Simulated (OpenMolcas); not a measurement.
# Os³⁺ among point charges: CASSCF and CASPT2 levels and susceptibility

Aim: the splitting of the states of Os³⁺ in the field of 6 point charges, its lowest levels with spin-orbit coupling and its magnetic susceptibility.

Method: state-averaged CASSCF and CASPT2, spin-orbit coupling by RASSI with atomic mean-field integrals. Code: OpenMolcas 26.06.

**1. Starting point**

- Species: Os³⁺ (osmium, Z = 76, 73 electrons)
- Basis: ANO-RCC-VDZP [7s6p4d2f1g], 68 functions
- Scalar Hamiltonian: DKH2, point nucleus
- Inactive shells: 1s 2s 2p 3s 3p 3d 4s 4p 4d 4f 5s 5p
- Active space: 5 electrons in 5 orbitals (5d)
- Some configurations of this space: 5d⁵
- Orbitals: optimised for each spin and parity, averaged over all roots

Outer shells as boxes (Hund's rule):

5d5
```
5d [↑ ][↑ ][↑ ][↑ ][↑ ]
```

The ion sits among 6 point charges of -0.5 e arranged as a trigonal antiprism (D3d), 1.85 Å from the ion, with a polar angle of 59.1° against the regular 54.74°.

Each step is its own input file, run in one work folder so that later steps find the files of earlier ones. Labels, J, g values, rates, χT and fits are worked out afterwards by a script from the matrices that RASSI stores. The input lists half of the charges; inversion (Group=XYZ) makes the rest.

**2. One- and two-electron integrals**

a.inp reads:

```
&GATEWAY
Coord
1

Os 0.0 0.0 0.0
Basis=ANO-RCC-VDZP
Group=XYZ
NoMove
AngMom=0.0 0.0 0.0
AMFI
XField
3 Angstrom 0
0.000000 1.587660 0.949651 -0.500000
1.374954 -0.793830 0.949651 -0.500000
1.374954 0.793830 -0.949651 -0.500000
&SEWARD
```

On the command line:

```
$ OMP_NUM_THREADS=1 MOLCAS_MEM=1689 MOLCAS_PROJECT=a pymolcas a.inp > a.log
```

Output:

```text
Basis set label: OS.ANO-RCC...7S6P4D2F1G.

      Electronic valence basis set:
      ------------------
      Associated Effective Charge  76.000000 au
      Associated Actual Charge     76.000000 au
      Nuclear Model: Point charge

      Shell  nPrim  nBasis  Cartesian Spherical Contaminant
         s      24       7        X
         p      21       6        X
         d      15       4                 X
         f      11       2                 X
         g       4       1                 X
                  Relativistic Douglas-Kroll-Hess integrals:
                    - DKH order of Hamiltonian: 2
                    - DKH order of Properties : 0
                  Atomic mean-field integrals
```

**3. Reference wave functions, sextets of even parity, 1 root**

a.inp reads:

```
&RASSCF
FileOrb=start.orb
Symmetry=1
Spin=6
nActEl=5 0 0
Inactive=15 19
Ras2=5 0
CIRoot=1 1 1
SDav=1
CIMx=300
Iter=120 100
PrWF=0.3
OrbListing=Nothing
MaxOrb=0
>>> COPY $Project.JobIph JOB001
```

start.orb holds the contracted functions of the basis, ordered by shell, or the orbitals of the step before.

Output (excerpt; [...] marks lines left out):

```text
[...]
      Number of active orbitals                  5
[...]
      Spin quantum number                      2.5
[...]
      Active orbitals                            5   0
[...]
      Number of CSFs                             1
      Number of root(s) required                 1
[...]
      Convergence after 11 iterations
[...]
      Natural orbitals and occupation numbers for root  1
      sym 1:   1.000000   1.000000   1.000000   1.000000   1.000000
::    RASSCF root number  1 Total energy: -17238.39849190
```

**4. Reference wave functions, quartets of even parity, 24 roots**

a.inp reads:

```
&RASSCF
FileOrb=start.orb
Symmetry=1
Spin=4
nActEl=5 0 0
Inactive=15 19
Ras2=5 0
CIRoot=24 24 1
SDav=24
CIMx=300
Iter=120 100
PrWF=0.3
OrbListing=Nothing
MaxOrb=0
>>> COPY $Project.JobIph JOB002
```

Output (excerpt; [...] marks lines left out):

```text
[...]
      Number of active orbitals                  5
[...]
      Spin quantum number                      1.5
[...]
      Active orbitals                            5   0
[...]
      Number of CSFs                            24
      Number of root(s) required                24
[...]
      Convergence after  8 iterations
[...]
      Natural orbitals and occupation numbers for root  1
      sym 1:   1.448639   0.551361   1.000000   0.551366   1.448634
      Natural orbitals and occupation numbers for root  2
      sym 1:   1.214439   0.331583   1.017673   0.785561   1.650745
      Natural orbitals and occupation numbers for root  3
      sym 1:   0.776813   1.223098   1.653870   0.340177   1.006042
::    RASSCF root number  1 Total energy: -17238.29999350
::    RASSCF root number  2 Total energy: -17238.29967163
::    RASSCF root number  3 Total energy: -17238.29967163
[...]
::    RASSCF root number 21 Total energy: -17238.20762623
::    RASSCF root number 22 Total energy: -17238.20236096
::    RASSCF root number 23 Total energy: -17238.19959613
::    RASSCF root number 24 Total energy: -17238.19959612
```

**5. CASSCF: doublets of even parity, 75 roots**

a.inp reads:

```
&RASSCF
FileOrb=start.orb
Symmetry=1
Spin=2
nActEl=5 0 0
Inactive=15 19
Ras2=5 0
CIRoot=75 75 1
SDav=75
CIMx=300
Iter=120 100
PrWF=0.3
OrbListing=Nothing
MaxOrb=0
>>> COPY $Project.JobIph JOB003
```

Output (excerpt; [...] marks lines left out):

```text
[...]
      Number of active orbitals                  5
[...]
      Spin quantum number                      0.5
[...]
      Active orbitals                            5   0
[...]
      Number of CSFs                            75
      Number of root(s) required                75
[...]
      Convergence after  7 iterations
[...]
      Natural orbitals and occupation numbers for root  1
      sym 1:   1.003766   0.144664   1.853453   1.853453   0.144664
      Natural orbitals and occupation numbers for root  2
      sym 1:   1.806617   0.170224   1.830112   1.034643   0.158405
      Natural orbitals and occupation numbers for root  3
      sym 1:   1.821002   0.136818   1.816066   1.033285   0.192829
::    RASSCF root number  1 Total energy: -17238.26021616
::    RASSCF root number  2 Total energy: -17238.25886285
::    RASSCF root number  3 Total energy: -17238.25886285
[...]
::    RASSCF root number 27 Total energy: -17238.20370303
::    RASSCF root number 28 Total energy: -17238.20164489
::    RASSCF root number 29 Total energy: -17238.20040126
::    RASSCF root number 30 Total energy: -17238.20040126
```

**6. State interaction with spin-orbit coupling**

a.inp reads:

```
&RASSI
NrOfJobIphs=3 1 24 75
1
1 2 3 4 5 6 7 8 9 10 11 12 13 14 15 16 17 18 19 20 21 22 23 24
1 2 3 4 5 6 7 8 9 10 11 12 13 14 15 16 17 18 19 20 21 22 23 24 25 26 27
28 29 30 31 32 33 34 35 36 37 38 39 40 41 42 43 44 45 46 47 48 49 50 51
52 53 54 55 56 57 58 59 60 61 62 63 64 65 66 67 68 69 70 71 72 73 74 75
IphNames
JOB001
JOB002
JOB003
EJob
SpinOrbit
DIPRint=1.0
SOCoupling=1000.0
Subsets=2
Property=9
'ANGMOM' 1 'ANGMOM' 2 'ANGMOM' 3 'MLTPL  1' 1 'MLTPL  1' 2 'MLTPL  1' 3
'AMFI' 1 'AMFI' 2 'AMFI' 3
SOProperty=3
'ANGMOM' 1 'ANGMOM' 2 'ANGMOM' 3
```

Output (excerpt; [...] marks lines left out):

```text
SPIN-FREE ENERGIES:
  (Shifted by EMIN (a.u.) =     -17238.3984918967)
 SF State       Relative EMIN(au)   Rel lowest level(eV)    D:o, cm**(-1)      L_eff
     1             0.0000000000        0.0000000000              0.0000         0.0
     2             0.0984984010        2.6802780334          21617.9002         3.4
     3             0.0988202638        2.6890363671          21688.5410         3.4
     4             0.0988202655        2.6890364128          21688.5413         3.4
     5             0.1083445122        2.9482043704          23778.8719         3.9
     6             0.1083445129        2.9482043881          23778.8720         3.9
     7             0.1112666331        3.0277193302          24420.2033         4.0
     8             0.1129233059        3.0727996922          24783.8009         4.0
     9             0.1129649292        3.0739323198          24792.9362         4.0
    10             0.1129649297        3.0739323339          24792.9363         4.0
[...]
Eigenvalues of complex Hamiltonian:
   -----------------------------------
  (Shifted by EMIN (a.u.) =     -17238.3984918967)
 SO State       Relative EMIN(au)   Rel lowest level(eV)    D:o, cm**(-1)     J-value
     1            -0.0145644176        0.0000000000              0.0000         2.4
     2            -0.0145644176        0.0000000000              0.0000         2.4
     3            -0.0142024272        0.0098502596             79.4477         2.1
     4            -0.0142024272        0.0098502596             79.4477         2.1
     5            -0.0138856569        0.0184700189            148.9707         1.2
     6            -0.0138856569        0.0184700189            148.9707         1.2
     7             0.0599365764        2.0272753232          16351.0782         2.5
     8             0.0599365764        2.0272753232          16351.0782         2.5
     9             0.0727455837        2.3758261680          19162.3303         2.4
    10             0.0727455837        2.3758261680          19162.3303         2.4
    11             0.0757617032        2.4578989597          19824.2921         2.0
[...]
```

Time for these steps: 42 s (1 thread of Arm Neoverse N1, shared host).

States without spin-orbit coupling:

| state | degeneracy | E (cm-1) | free-ion L (%) |
| --- | --- | --- | --- |
| 6A1 | 1 | 0 | S (100) |
| 4A2 | 1 | 21618 | G (70) |
| 4E | 2 | 21689 | G (71) |
| 4E | 2 | 23779 | G (93) |
| 4A1 | 1 | 24420 | G (96) |
| 4A1 | 1 | 24784 | G (100) |
| 4E | 2 | 24793 | G (99) |
| 4A1 | 1 | 28714 | D (91) |
| 4E | 2 | 29645 | D (86) |
| 4E | 2 | 29974 | D (75) |
| 2A1 | 1 | 30348 | I (53) |
| 2E | 2 | 30645 | I (54) |
| 4A2 | 1 | 31880 | P (70) |
| 4E | 2 | 32119 | P (58) |
| 2A2 | 1 | 32828 | I (76) |
| 2E | 2 | 33232 | I (79) |
| 2A2 | 1 | 33322 | I (79) |
| 2E | 2 | 33782 | I (78) |
| 2A1 | 1 | 34121 | I (78) |
| 2E | 2 | 34672 | I (89) |
| 2A1 | 1 | 35525 | I (99) |
| 2A1 | 1 | 37573 | I (42) |
| 2E | 2 | 37824 | D (44) |
| 2E | 2 | 38520 | D (64) |

With spin-orbit coupling:

```tsv
E (cm-1)	Degeneracy	Label	2S+1	g
0.0	2	E1/2	6	1.45 5.59 5.59
79.4	2	E3/2	6	0.00 0.00 5.86
149.0	2	E1/2	6	0.25 0.25 9.26
16351	2	E1/2	4	0.93 2.65 2.65
19162	2	E3/2	4	0.00 0.00 2.38
19824	2	E1/2	4	0.61 0.61 2.90
21534	2	E1/2	4	0.31 0.70 0.70
21711	2	E3/2	4	0.00 0.00 0.97
22473	2	E1/2	4	2.12 2.12 2.89
22739	2	E1/2	4	1.40 2.23 2.23
23091	2	E1/2	4	0.39 0.39 3.26
23172	2	E3/2	4	0.00 0.00 0.84
23896	2	E1/2	4	0.36 0.36 0.67
24059	2	E3/2	4	0.00 0.00 2.60
24527	2	E1/2	4	1.83 1.83 5.14
24726	2	E1/2	4	1.33 1.33 4.61
25176	2	E3/2	4	0.00 0.00 1.86
25197	2	E1/2	4	1.99 2.14 2.14
25527	2	E1/2	4	0.47 0.47 2.13
25822	2	E3/2	4	0.00 0.00 4.57
25941	2	E1/2	4	0.15 0.15 3.07
26596	2	E1/2	4	0.26 0.48 0.48
26738	2	E3/2	4	0.00 0.00 5.96
27026	2	E1/2	4	0.97 2.81 2.81
```

The table of states holds 24 of 67 computed; the rest, higher up, is left out. Principal g values are given for doublets only; a zero marks a field direction without first-order Zeeman splitting.

Powder χT (cm³ K/mol): 2.09 at 2 K, 2.19 at 5 K, 2.37 at 10 K, 2.72 at 20 K, 3.46 at 50 K, 3.91 at 100 K, 4.04 at 150 K, 4.09 at 200 K, 4.11 at 250 K, 4.13 at 300 K.

Orbitals of the lowest block (energies include the constant potential of the surroundings):

| shell | space | energy (hartree) | mean occupation | ⟨r²⟩ (bohr²) |
| --- | --- | --- | --- | --- |
| 1s | inactive | -2724.0280 | 2.000 | 0.000402 |
| 2s | inactive | -480.3079 | 2.000 | 0.00656 |
| 2p | inactive | -420.1341 | 6.000 | 0.00546 |
| 3s | inactive | -114.3604 | 2.000 | 0.0428 |
| 3p | inactive | -96.2618 | 6.000 | 0.0435 |
| 3d | inactive | -75.1089 | 10.000 | 0.0364 |
| 4s | inactive | -25.5959 | 2.000 | 0.211 |
| 4p | inactive | -19.5202 | 6.000 | 0.239 |
| 4d | inactive | -11.6467 | 10.000 | 0.277 |
| 4f | inactive | -2.8818 | 14.000 | 0.372 |
| 5s | inactive | -4.2293 | 2.000 | 1.17 |
| 5p | inactive | -2.5541 | 6.000 | 1.54 |
| 5d | RAS2 |  | 5.000 | 3.06 |

(Continued in part 2 of 2.)
